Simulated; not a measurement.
**Rb6SiO: one candidate of a structure search**

The task: take a trial cell of Rb6SiO to zero force and stress.

Computed with an electronic-structure code (DFT PBE, scalar-relativistic, plane waves, PAW, unless a step's input says otherwise).

1 further run of the same task is left out (it didn't finish).

### 1 The system as given

It takes space group Fm-3m (No. 225, cubic). Conventional cell: a = 10.536 Å, b = 10.536 Å, c = 10.536 Å, α = 90.00°, β = 90.00°, γ = 90.00°. Rb (site symmetry 4mm) is surrounded by 1 O at 2.21 Å and 1 Si at 3.06 Å. Around Si (site symmetry m-3m) lie 6 Rb at 3.06 Å. O (site symmetry m-3m) has 6 Rb at 2.21 Å as nearest neighbours.

Coordinates:

```cif
data_structure
_symmetry_space_group_name_H-M 'P 1'
_symmetry_Int_Tables_number 1
_cell_length_a 7.4504
_cell_length_b 7.4504
_cell_length_c 7.4504
_cell_angle_alpha 60.000
_cell_angle_beta 60.000
_cell_angle_gamma 60.000
_cell_volume 292.43
loop_
_atom_site_label
_atom_site_type_symbol
_atom_site_fract_x
_atom_site_fract_y
_atom_site_fract_z
_atom_site_occupancy
Rb1 Rb 0.79057 0.79057 0.20943 1
Rb2 Rb 0.79057 0.20943 0.79057 1
Rb3 Rb 0.20943 0.20943 0.79057 1
Rb4 Rb 0.20943 0.79057 0.79057 1
Rb5 Rb 0.79057 0.20943 0.20943 1
Rb6 Rb 0.20943 0.79057 0.20943 1
Si1 Si 0.50000 0.50000 0.50000 1
O1 O 0.00000 0.00000 0.00000 1
```

Recipe of the guess: species swapped into a database cell of NaPF6 (Fm-3m, No. 225), with Si on the Na sites, O on the P sites and Rb on the F sites. Lengths come from tabulated atomic sizes and are only a guess.

### 2 A first look at the guess

input.yaml reads:

```yaml
crystal:
  lattice:
    - [0.0, 5.26820568, 5.26820568]
    - [5.26820568, 0.0, 5.26820568]
    - [5.26820568, 5.26820568, 0.0]
  atoms:
    - { symbol: Rb, position: [0.7905677, 0.7905677, 0.2094323] }
    - { symbol: Rb, position: [0.7905677, 0.2094323, 0.7905677] }
    - { symbol: Rb, position: [0.2094323, 0.2094323, 0.7905677] }
    - { symbol: Rb, position: [0.2094323, 0.7905677, 0.7905677] }
    - { symbol: Rb, position: [0.7905677, 0.2094323, 0.2094323] }
    - { symbol: Rb, position: [0.2094323, 0.7905677, 0.2094323] }
    - { symbol: Si, position: [0.5, 0.5, 0.5] }
    - { symbol: O, position: [0.0, 0.0, 0.0] }
basis:
  ecutwfc: 420
kpoints:
  mp_grid: { grid: [4, 4, 4] }
hamiltonian:
  xc: pbe
scf:
  occupations: { method: gaussian, width: 0.1 }
  lower_state_search: "off"
output:
  forces: true
  stress: true
  eigenvalues: true
```

Command:

```console
$ dft run input.yaml --threads 1 --pin off --max-ram 2048MiB --backend cpu --events-out ev --progress --plain --runs-dir out
```

The program printed (excerpt; [...] marks lines left out):

```text
[...]
SCF converged after 9 iterations
Free energy (F): -20798.382947 eV
[...]
E sigma→0 (E₀):  -20798.364837 eV
Entropy (-TS):   -0.036220 eV (-4.527 meV/atom)
Fermi energy:    5.692243 eV
[...]
--- Forces (eV/Å), atoms counted from 1 ---
  atom   1  Rb     0.00000000     0.00000000    -3.96590879
  atom   2  Rb     0.00000000    -3.96590879     0.00000000
  atom   3  Rb     0.00000000     0.00000000     3.96590879
  atom   4  Rb    -3.96590879    -0.00000000    -0.00000000
  atom   5  Rb     3.96590879     0.00000000     0.00000000
  atom   6  Rb    -0.00000000     3.96590879    -0.00000000
  atom   7  Si    -0.00000000     0.00000000    -0.00000000
  atom   8  O     -0.00000000     0.00000000     0.00000000
[...]
--- Stress (GPa, compression-positive) ---
       15.706739      -0.000000      -0.000000
        0.000000      15.706739       0.000000
       -0.000000      -0.000000      15.706739
  P = ⅓ Tr σ = 15.7067 GPa (157.067 kbar)
--- Band table (eV; the first three rows and the last of 8) ---
[...]
```

It took 4.5 s on 1 thread of Intel Xeon Platinum 8488C (Sapphire Rapids), shared host; peak memory 0.6 GiB.

From the probe: pressure 15.7 GPa, largest force 3.97 eV/Å, gap on this mesh none (metal). A cheap, loose relaxation comes first.

### 3 Spin check on a coarse mesh

Changes to input.yaml since step 2:

```diff
@@ -13,3 +13,3 @@
     - { symbol: Si, position: [0.5, 0.5, 0.5] }
-    - { symbol: O, position: [0.0, 0.0, 0.0] }
+    - { symbol: O, position: [0.0, 0.0, 0.0], spin: 1.0 }
 basis:
@@ -27 +27,4 @@
   eigenvalues: true
+  populations: true
+magnetization:
+  spin_polarized: true
```

Command:

```console
$ dft run input.yaml --threads 1 --pin off --max-ram 2048MiB --backend cpu --events-out ev --progress --plain --runs-dir out
```

The program printed (excerpt; [...] marks lines left out):

```text
[...]
SCF converged after 19 iterations
Magnetization: 0.5197 μB (32.2598 up, 31.7402 down)
Absolute magnetization: 1.5296 μB (∫|ρ↑−ρ↓|, with the PAW one-centre terms)
Spin contamination: 0.3142 ħ² per cell (⟨S²⟩ above its minimum at these occupations)
[...]
Free energy (F): -20798.408316 eV
[...]
E sigma→0 (E₀):  -20798.395780 eV
Entropy (-TS):   -0.025072 eV (-3.134 meV/atom)
Fermi energy:    5.782146 eV
[...]
  P = ⅓ Tr σ = 15.6532 GPa (156.532 kbar)
--- Band table (eV; the first three rows and the last of 16) ---
[...]
--- Löwdin populations: 8 sites ---
  site symbol       q [e]    m [muB]
     0     Rb      8.3926    -0.0561
     1     Rb      8.3926    -0.0561
     2     Rb      8.3926    -0.0561
     3     Rb      8.3926    -0.0561
     4     Rb      8.3926    -0.0561
     5     Rb      8.3926    -0.0561
     6     Si      5.2970     0.9403
     7      O      7.4644     0.0682
  spilling = 0.013797 (of n_electrons = 64.000000)
```

Wall time 15 s (1 thread of Intel Xeon Platinum 8488C (Sapphire Rapids), shared host); peak memory 0.71 GiB.

By site:

| atom | moment in the atom's sphere (μB) | Löwdin electrons |
| --- | --- | --- |
| Rb1 | 0.01 | 8.39 |
| Rb2 | 0.01 | 8.39 |
| Rb3 | 0.01 | 8.39 |
| Rb4 | 0.01 | 8.39 |
| Rb5 | 0.01 | 8.39 |
| Rb6 | 0.01 | 8.39 |
| Si7 | 0.49 | 5.30 |
| O8 | 0.07 | 7.46 |

The Löwdin counts miss 0.88 of the 64 electrons, which the atomic orbitals do not span, so they are no charges.

The same cell is solved with trial moments on O. The largest site moment that stays is 0.49 μB and the cell's total 0.52 μB. The workflow keeps spin only above 0.25 μB on a site, so spin is kept from here on.

### 4 Rough relaxation on the coarse mesh

Changes to input.yaml since step 3:

```diff
@@ -30 +30,6 @@
   spin_polarized: true
+relax:
+  adjacent_minimum: "off"
+  f_tol: 0.04
+  max_steps: 70
+  cell: { stress_tol: 0.4 }
```

Command:

```console
$ dft run input.yaml --threads 1 --pin off --max-ram 2048MiB --backend cpu --events-out ev --progress --plain --runs-dir out
```

The program printed:

```text
Warning: RAYON_NUM_THREADS=1 ignored (pool sized by the plan → 1); use --threads N
Engine: dft, x86_64-unknown-linux-gnu
Pseudopotentials: kind: paw
Pseudopotential: Rb, paw, valence charge 9, recommended cutoff 420 eV (normal), Rb.paw
Pseudopotential: Si, paw, valence charge 4, recommended cutoff 420 eV (normal), Si.paw
Pseudopotential: O, paw, valence charge 6, recommended cutoff 420 eV (normal), O.paw
Functional definition: PBE
  parameter kappa = 0.804
  parameter beta = 0.06672455060314922
  exchange = pbe_x(kappa = kappa, mu = beta*pi^2/3)
  correlation = pbe_c(beta = beta)
Crystal: 8 atoms, lattice volume = 292.427 Å³
Basis set: ecut = 420 eV, 5769 PW (Γ), exchange–correlation on 100×100×100 points (8 copies of the dense FFT grid, shifted against one another)
Bands: 41, of which v1, the nominal top of the filled ones, is band 32 counted from 1 (31 counted from 0)
Symmetry: 48 space group operations
Space group: Fm-3m (ITA 225), of the structure as read, at distance tolerance 6.6e-5 Å
Magnetic group: BNS 225.116 (UNI 1618), of the structure as read, at distance tolerance 6.6e-5 Å
k-points: 8 of 64
Non-local potential: Rb, projectors of the file, l = 0: 3, l = 1: 2, l = 2: 2
Non-local potential: Si, projectors of the file, l = 0: 2, l = 1: 2, l = 2: 2
Non-local potential: O, projectors of the file, l = 0: 2, l = 1: 2, l = 2: 1
PAW form: soft (Blöchl's): semilocal exchange-correlation on the pseudo side does not see the compensation charge
PAW one-centre angular grid: Rb, 110 points (default); XC on 64 Gauss nodes
PAW one-centre angular grid: Si, 110 points (default); XC on 64 Gauss nodes
PAW one-centre angular grid: O, 110 points (default); XC on 64 Gauss nodes
Initial density: superposition of atomic densities (chi_scale 0.1, normalization cell, long waves kept (reshape's long-wave potential 0.02 eV rms))
Starting moments: Σ|m| = 1 μB on 1 of 8 sites
Initial wavefunctions: pseudopotential atomic-orbital guess
Functional: x = pbe(κ = 0.804, μ = 0.2195149727645171), c = pbe(β = 0.06672455060314922)
SCF iter   1: F=—  HF=-20801.208978 eV  |F-HF|=—  |Δ(HF+E_count)|=         —  Δρ=2.93e-2 (↑2.93e-2 ↓1.56e-2)  dr2=1.84e1  dr2_m=2.96e-1  M=0.460 μB ∫|m|=0.570 μB  β_m=0.30  ethr=3.10e-3  ⟨swp⟩=11.2  Hψ=3653  notcnv=0
preconditioner: auto → Kerker (q_TF=auto, 2.118 Å⁻¹)  [metal: Δε(μ)=0.093 eV  Ē_g=11.444 eV  σ=0.100 eV  W_gap=0.49  n_scr=58 (ndim 8)  ℏωp=15.4 eV  f_vac=0.000  D(μ)=2.70/eV (n_scr^D=14)]
spin=Collinear: Kerker preconditioning applied to the charge; magnetization (m = ρ↑ − ρ↓) channel mixes plain (no charge-response kernel on spin).
SCF iter   2: F=—  HF=-20799.415004 eV  |F-HF|=—  |Δ(HF+E_count)|=    1.79e0  Δρ=1.65e-2 (↑1.65e-2 ↓1.40e-2)  dr2=7.92e0  dr2_m=3.20e-1  M=0.268 μB ∫|m|=0.388 μB  β_m=0.30  ethr=3.10e-3  ⟨swp⟩=3.0  Hψ=1353  notcnv=0  defer=33
SCF iter   3: F=—  HF=-20798.397474 eV  |F-HF|=—  |Δ(HF+E_count)|=    1.02e0  Δρ=9.89e-3 (↑9.51e-3 ↓9.89e-3)  dr2=9.59e-1  dr2_m=2.05e-1  M=0.286 μB ∫|m|=0.398 μB  β_m=0.30  ethr=3.10e-3  ⟨swp⟩=3.0  Hψ=1086  notcnv=0  defer=36
SCF iter   4: F=—  HF=-20798.343798 eV  |F-HF|=—  |Δ(HF+E_count)|=   5.37e-2  Δρ=7.45e-3 (↑7.11e-3 ↓7.45e-3)  dr2=1.86e-1  dr2_m=1.19e-1  M=0.306 μB ∫|m|=0.421 μB  β_m=0.30  ethr=1.50e-3  ⟨swp⟩=1.1  Hψ=786  notcnv=0  defer=36
SCF iter   5: F=—  HF=-20798.372078 eV  |F-HF|=—  |Δ(HF+E_count)|=   2.83e-2  Δρ=5.62e-3 (↑5.62e-3 ↓5.15e-3)  dr2=2.28e-1  dr2_m=6.98e-2  M=0.293 μB ∫|m|=0.406 μB  β_m=0.30  ethr=2.91e-4  ⟨swp⟩=2.1  Hψ=837  notcnv=0  defer=36
SCF iter   6: F=—  HF=-20798.363526 eV  |F-HF|=—  |Δ(HF+E_count)|=   8.55e-3  Δρ=4.10e-3 (↑4.10e-3 ↓3.86e-3)  dr2=7.93e-3  dr2_m=4.09e-2  M=0.317 μB ∫|m|=0.441 μB  β_m=0.30  ethr=2.91e-4  ⟨swp⟩=1.0  Hψ=784  notcnv=0  defer=36
SCF iter   7: F=—  HF=-20798.377632 eV  |F-HF|=—  |Δ(HF+E_count)|=   1.41e-2  Δρ=3.19e-3 (↑2.98e-3 ↓3.19e-3)  dr2=3.47e-2  dr2_m=2.41e-2  M=0.321 μB ∫|m|=0.452 μB  β_m=0.30  ethr=1.24e-5  ⟨swp⟩=2.0  Hψ=1008  notcnv=0  defer=36
Mixer restart at iter 7: flushing history
spin-set hold released at iteration 7 (site moments contracting): the magnetisation degrees of freedom join the quasi-Newton model from the next iteration; the mixer history was flushed
SCF iter   8: F=—  HF=-20798.380428 eV  |F-HF|=—  |Δ(HF+E_count)|=   2.80e-3  Δρ=2.34e-3 (↑2.34e-3 ↓2.29e-3)  dr2=1.01e-2  dr2_m=1.40e-2  M=0.339 μB ∫|m|=0.484 μB  β_m=0.65  ethr=1.24e-5  ⟨swp⟩=1.9  Hψ=695  notcnv=0  defer=36
SCF iter   9: F=—  HF=-20798.390059 eV  |F-HF|=—  |Δ(HF+E_count)|=   9.63e-3  Δρ=7.90e-4 (↑5.62e-4 ↓7.90e-4)  dr2=1.25e-3  dr2_m=1.07e-3  M=0.403 μB ∫|m|=0.622 μB  β_m=0.75  ethr=1.24e-5  ⟨swp⟩=2.0  Hψ=1046  notcnv=0  defer=36
SCF iter  10: F=—  HF=-20798.393954 eV  |F-HF|=—  |Δ(HF+E_count)|=   3.89e-3  Δρ=5.65e-4 (↑4.51e-4 ↓5.65e-4)  dr2=5.10e-4  dr2_m=5.71e-4  M=0.451 μB ∫|m|=0.755 μB  β_m=0.87  ethr=1.95e-6  ⟨swp⟩=2.4  Hψ=1085  notcnv=0  defer=36
SCF iter  11: F=—  HF=-20798.397214 eV  |F-HF|=—  |Δ(HF+E_count)|=   3.26e-3  Δρ=4.85e-4 (↑4.56e-4 ↓4.85e-4)  dr2=4.30e-4  dr2_m=5.33e-4  M=0.486 μB ∫|m|=0.877 μB  β_m=0.57  ethr=7.97e-7  ⟨swp⟩=2.8  Hψ=1095  notcnv=0  defer=36
SCF iter  12: F=—  HF=-20798.402871 eV  |F-HF|=—  |Δ(HF+E_count)|=   5.66e-3  Δρ=3.58e-4 (↑2.73e-4 ↓3.58e-4)  dr2=3.09e-4  dr2_m=2.60e-4  M=0.532 μB ∫|m|=1.101 μB  β_m=0.97  ethr=6.72e-7  ⟨swp⟩=3.1  Hψ=1157  notcnv=0  defer=36
SCF iter  13: F=—  HF=-20798.407440 eV  |F-HF|=—  |Δ(HF+E_count)|=   4.57e-3  Δρ=1.86e-4 (↑9.55e-5 ↓1.86e-4)  dr2=2.46e-4  dr2_m=4.80e-5  M=0.537 μB ∫|m|=1.362 μB  β_m=0.98  ethr=4.83e-7  ⟨swp⟩=3.6  Hψ=1195  notcnv=0  defer=36
SCF iter  14: F=—  HF=-20798.408342 eV  |F-HF|=—  |Δ(HF+E_count)|=   9.02e-4  Δρ=1.04e-4 (↑1.04e-4 ↓4.82e-5)  dr2=2.58e-4  dr2_m=6.28e-6  M=0.520 μB ∫|m|=1.589 μB  β_m=0.99  ethr=3.85e-7  ⟨swp⟩=3.7  Hψ=1214  notcnv=0  defer=36
SCF iter  15: F=—  HF=-20798.408406 eV  |F-HF|=—  |Δ(HF+E_count)|=   6.44e-5  Δρ=1.32e-4 (↑1.32e-4 ↓6.22e-5)  dr2=3.02e-4  dr2_m=1.65e-5  M=0.509 μB ∫|m|=1.513 μB  β_m=1.00  ethr=3.85e-7  ⟨swp⟩=3.1  Hψ=969  notcnv=0  defer=36
SCF iter  16: F=—  HF=-20798.408420 eV  |F-HF|=—  |Δ(HF+E_count)|=   1.40e-5  Δρ=3.81e-5 (↑3.81e-5 ↓3.29e-5)  dr2=4.16e-5  dr2_m=1.87e-6  M=0.514 μB ∫|m|=1.543 μB  β_m=1.00  ethr=3.85e-7  ⟨swp⟩=2.0  Hψ=717  notcnv=0  defer=36
SCF iter  17: F=—  HF=-20798.408315 eV  |F-HF|=—  |Δ(HF+E_count)|=   1.05e-4  Δρ=1.22e-5 (↑1.04e-5 ↓1.22e-5)  dr2=7.15e-6  dr2_m=8.85e-8  M=0.518 μB ∫|m|=1.536 μB  β_m=1.00  ethr=6.50e-8  ⟨swp⟩=2.3  Hψ=752  notcnv=0  defer=36
SCF iter  18: F=—  HF=-20798.408316 eV  |F-HF|=—  |Δ(HF+E_count)|=   8.80e-7  Δρ=7.96e-6 (↑7.96e-6 ↓3.92e-6)  dr2=1.59e-6  dr2_m=4.55e-8  M=0.519 μB ∫|m|=1.530 μB  β_m=1.00  ethr=1.12e-8  ⟨swp⟩=2.8  Hψ=759  notcnv=0  defer=36
SCF iter  19: F=-20798.408316 eV  HF=-20798.408316 eV  |F-HF|=2.55e-8  |Δ(HF+E_count)|=   1.86e-7  Δρ=8.94e-7 (↑8.69e-7 ↓8.94e-7)  dr2=3.76e-8  dr2_m=1.86e-10  M=0.520 μB ∫|m|=1.533 μB  ethr=1.56e-10  ⟨swp⟩=11.9  Hψ=3329  notcnv=0
SCF 1 converged in 19 iterations: F = -20798.408316 eV  dr2 = 3.76e-8
relax step   1: F+E_penalty+E_count = -20798.40831608 eV  Δ(F+E_penalty+E_count) = +0.000e0 eV  max|allowed force component| = 3.970e0 eV/Å  Δτ_max = 0.0000 Å  P = +15.653 GPa  Ω = 292.427 Å³  (19 SCF iters, dr2 threshold 1.00e-7 eV, accepted)
[... from here on, the SCF cycles and remarks between the steps are left out ...]
relax step   2: F+E_penalty+E_count = -20803.30401169 eV  Δ(F+E_penalty+E_count) = -4.896e0 eV  max|allowed force component| = 1.734e-1 eV/Å  Δτ_max = 0.1801 Å  P = +6.916 GPa  Ω = 336.969 Å³  energy of the carried Pulay correction = -9.045e-3 eV  (9 SCF iters, dr2 threshold 8.00e-7 eV, accepted)
relax step   3: F+E_penalty+E_count = -20804.76500788 eV  Δ(F+E_penalty+E_count) = -1.461e0 eV  max|allowed force component| = 3.476e-1 eV/Å  Δτ_max = 0.0359 Å  P = +3.380 GPa  Ω = 386.074 Å³  energy of the carried Pulay correction = -1.765e-2 eV  (11 SCF iters, dr2 threshold 8.00e-7 eV, accepted)
relax step   4: F+E_penalty+E_count = -20805.44149144 eV  Δ(F+E_penalty+E_count) = -6.765e-1 eV  max|allowed force component| = 1.915e-1 eV/Å  Δτ_max = 0.0017 Å  P = +0.915 GPa  Ω = 439.861 Å³  energy of the carried Pulay correction = -2.578e-2 eV  (12 SCF iters, dr2 threshold 8.00e-7 eV, accepted)
relax step   5: F+E_penalty+E_count = -20805.52126193 eV  Δ(F+E_penalty+E_count) = -7.977e-2 eV  max|allowed force component| = 9.077e-2 eV/Å  Δτ_max = 0.0090 Å  P = +0.138 GPa  Ω = 462.978 Å³  energy of the carried Pulay correction = -2.893e-2 eV  (11 SCF iters, dr2 threshold 8.00e-7 eV, accepted)
relax step   6: F+E_penalty+E_count = -20805.52735451 eV  Δ(F+E_penalty+E_count) = -6.093e-3 eV  max|allowed force component| = 8.814e-4 eV/Å  Δτ_max = 0.0156 Å  P = -0.002 GPa  Ω = 467.010 Å³  energy of the carried Pulay correction = -2.946e-2 eV  (8 SCF iters, dr2 threshold 5.15e-7 eV, accepted)
relax step   7: F+E_penalty+E_count = -20805.89910583 eV  Δ(F+E_penalty+E_count) = -3.718e-1 eV  max|allowed force component| = 4.367e-3 eV/Å  Δτ_max = 0.0000 Å  P = +0.770 GPa  Ω = 467.010 Å³  stress off target by 7.70e-1 GPa  SCF on the basis re-selected at this cell (its energy is not comparable with the rows above)  (8 SCF iters)
relax step   8: F+E_penalty+E_count = -20805.98480100 eV  Δ(F+E_penalty+E_count) = -8.570e-2 eV  max|allowed force component| = 3.008e-2 eV/Å  Δτ_max = 0.0143 Å  P = +0.054 GPa  Ω = 507.195 Å³  energy of the carried Pulay correction = -9.536e-3 eV  (13 SCF iters, dr2 threshold 8.00e-7 eV, accepted)
relax step   9: F+E_penalty+E_count = -20805.99495689 eV  Δ(F+E_penalty+E_count) = -1.016e-2 eV  max|allowed force component| = 2.997e-2 eV/Å  Δτ_max = 0.0000 Å  P = +0.059 GPa  Ω = 507.195 Å³  stress off target by 5.88e-2 GPa  SCF on the basis re-selected at this cell (its energy is not comparable with the rows above)  (6 SCF iters)
basis re-selected at this cell: Δ(F+E_penalty+E_count) = -1.016e-2 eV, ΔP = +0.005 GPa vs the last step (what re-selecting the basis moved, of the pressure what is left beyond the Pulay correction that the steps carried, after the strain that the cell walked since its last selection, with what the two solves' SCF thresholds leave and, on support functions, any second-order correction that the steps lacked; it is no measure of the basis error at this ecutwfc). This SCF's stress stands 5.88e-2 GPa from its target on what of the cell is left free (relax.cell.stress_tol is 4.00e-1 GPa) and its largest allowed force component is 3.00e-2 eV/Å (relax.f_tol is 4.00e-2 eV/Å): within both
SCF converged after 6 iterations
Magnetization: 0.4706 μB (32.2353 up, 31.7647 down)
Absolute magnetization: 1.1039 μB (∫|ρ↑−ρ↓|, with the PAW one-centre terms)
Spin contamination: 0.1419 ħ² per cell (⟨S²⟩ above its minimum at these occupations)
Per-site moments (μB) at R_I (Å): [(0.002421976721162809, 1.1693583933850336), (0.0024219767211628883, 1.1693583933850342), (0.002421976721162817, 1.1693583933850327), (0.002421976721162763, 1.1693583933850342), (0.002421976721162842, 1.1693583933850333), (0.002421976721162892, 1.1693583933850333), (0.4409572167451107, 1.4416332863248265), (0.030606513576454226, 1.1693583933850327)]
Free energy (F): -20805.994957 eV
Harris-Foulkes:  -20805.994957 eV  (|F-HF|=1.42e-10)
Internal energy: -20805.964114 eV  (E = F + TS)
E sigma→0 (E₀):  -20805.979536 eV
Entropy (-TS):   -0.030843 eV (-3.855 meV/atom)
Fermi energy:    2.287027 eV
--- Per-component energies (eV) ---
  E_band       = -686.022872
  E_kinetic    = 1362.493560
  E_local      = -5463.563615  (includes V_loc(G=0)·N_el)
  E_nonlocal   = 1114.172059
  E_hartree    = 1758.052387
  E_xc         = -908.708987
  E_vxc        = -957.206846  (∫ρ·V_xc dr)
  E_paw        = -16377.176830  (= ΣΔE_a)
  E_vpaw       = -258.025677  (= ΣTr[D̂ρ^β])
  E_aug_tail   = 0.002358  (compensation charges beyond the density's cutoff)
  E_ewald      = -2291.235046
  E_smearing   = -0.030843  (= −TS)
  E_closure    = 0.000000  (closes the sum)
  Σ components = -20805.994957   (vs F -20805.994957, Δ=0.00e0)
--- Forces (eV/Å), atoms counted from 1 ---
  atom   1  Rb    -0.00000000    -0.00000000    -0.02997208
  atom   2  Rb    -0.00000000    -0.02997208    -0.00000000
  atom   3  Rb     0.00000000     0.00000000     0.02997208
  atom   4  Rb    -0.02997208    -0.00000000    -0.00000000
  atom   5  Rb     0.02997208     0.00000000     0.00000000
  atom   6  Rb     0.00000000     0.02997208     0.00000000
  atom   7  Si     0.00000000    -0.00000000     0.00000000
  atom   8  O     -0.00000000     0.00000000    -0.00000000
  max |Σ_I F_I| component: 1.73e-17 eV/Å
--- Stress (GPa, compression-positive) ---
        0.058815      -0.000000       0.000000
       -0.000000       0.058815      -0.000000
        0.000000      -0.000000       0.058815
  P = ⅓ Tr σ = 0.0588 GPa (0.588 kbar)
--- Band table (eV; the first three rows and the last of 16) ---
  k-point 0 ↑: bands = ["-25.8612", "-25.8313", "-25.8313", "-25.8313", "-25.8173", "-25.8173", "-13.4402", "-10.1883", "-10.1883", "-10.1883", "-10.1473", "-10.1473", "-10.1473", "-10.0279", "-10.0279", "-10.0279", "-9.9278", "-9.9278", "-9.9278", "-9.7187", "-9.7172", "-9.7172", "-9.7172", "-9.6239", "-9.6239", "-3.8644", "0.7082", "0.7082", "0.7082", "1.4310", "2.0358", "2.0358", "2.0358", "3.3131", "4.0314", "4.0314", "4.0706", "4.0706", "4.0706", "4.8331", "4.8331"]
[... 3 lines left out ...]
--- Relaxed structure (7 steps of the walk, 7 accepted, 2 SCFs on fresh bases) ---
  F+E_penalty+E_count = -20805.99495689 eV   max|allowed force component| = 2.997e-2 eV/Å   (the final SCF, on the basis selected at the relaxed cell)
  cell:  # Å, volume = 507.1946 Å³
    - [4.85334221428789e-33, 6.329676799296631, 6.329676799296631]
    - [6.329676799296631, -1.1974127806853042e-33, 6.329676799296631]
    - [6.329676799296631, 6.329676799296631, 8.552847072295026e-50]
  atoms:
    - { symbol: Rb, position: [0.7760700651648619, 0.7760700651648619, 0.223929934835138] }
    - { symbol: Rb, position: [0.7760700651648619, 0.223929934835138, 0.7760700651648618] }
    - { symbol: Rb, position: [0.223929934835138, 0.223929934835138, 0.7760700651648619] }
    - { symbol: Rb, position: [0.223929934835138, 0.7760700651648619, 0.7760700651648618] }
    - { symbol: Rb, position: [0.7760700651648619, 0.223929934835138, 0.22392993483513807] }
    - { symbol: Rb, position: [0.223929934835138, 0.7760700651648619, 0.22392993483513807] }
    - { symbol: Si, position: [0.49999999999999994, 0.49999999999999994, 0.49999999999999994] }
    - { symbol: O, position: [-2.8812144659464277e-19, -1.5435077496141375e-19, 1.234806199691333e-19] }
--- Löwdin populations: 8 sites ---
  site symbol       q [e]    m [muB]
     0     Rb      8.4844    -0.0449
     1     Rb      8.4844    -0.0449
     2     Rb      8.4844    -0.0449
     3     Rb      8.4844    -0.0449
     4     Rb      8.4844    -0.0449
     5     Rb      8.4844    -0.0449
     6     Si      5.1798     0.7493
     7      O      7.3385     0.0285
  spilling = 0.008993 (of n_electrons = 64.000000)
```

Run time: 2 min. Hardware: 1 thread of Intel Xeon Platinum 8488C (Sapphire Rapids), shared host; peak memory 0.95 GiB.

The steps of the relaxation:

| step | E - E(step 1) (eV/cell) | largest force component (eV/Å) | pressure (GPa) | volume (Å³) |
| --- | --- | --- | --- | --- |
| 1 | 0.0000 | 3.9700 | 15.65 | 292.43 |
| 2 | -4.8957 | 0.1734 | 6.92 | 336.97 |
| 3 | -6.3567 | 0.3476 | 3.38 | 386.07 |
| 4 | -7.0332 | 0.1915 | 0.92 | 439.86 |
| 5 | -7.1129 | 0.0908 | 0.14 | 462.98 |
| 6 | -7.1190 | 0.0009 | 0.00 | 467.01 |
| 7 | -7.4908 | 0.0044 | 0.77 | 467.01 |
| 8 | -7.5765 | 0.0301 | 0.05 | 507.19 |
| 9 | -7.5866 | 0.0300 | 0.06 | 507.19 |

Step 1 is the start. Steps 7, 9 each repeat the geometry before them on a plane-wave basis chosen anew, so the energy can jump there without any move.

Lengths and angles in the start's conventional setting:

|  | before | after | change |
| --- | --- | --- | --- |
| a (Å) | 10.536 | 12.659 | +20.1 % |
| b (Å) | 10.536 | 12.659 | +20.1 % |
| c (Å) | 10.536 | 12.659 | +20.1 % |
| volume (Å³/atom) | 36.55 | 63.40 | +73.4 % |
| shortest distance (Å) | 2.207 | 2.835 | +28.5 % |
| space group (0.01 Å) | Fm-3m | Fm-3m | same |

The run keeps the 48 symmetry operations of the start, so it could not have lowered the symmetry.

Site by site:

| atom | moment in the atom's sphere (μB) | Löwdin electrons |
| --- | --- | --- |
| Rb1 | 0.00 | 8.48 |
| Rb2 | 0.00 | 8.48 |
| Rb3 | 0.00 | 8.48 |
| Rb4 | 0.00 | 8.48 |
| Rb5 | 0.00 | 8.48 |
| Rb6 | 0.00 | 8.48 |
| Si7 | 0.44 | 5.18 |
| O8 | 0.03 | 7.34 |

The Löwdin counts miss 0.58 of the 64 electrons, which the atomic orbitals do not span, so they are no charges.

[end of part 1 of 2]
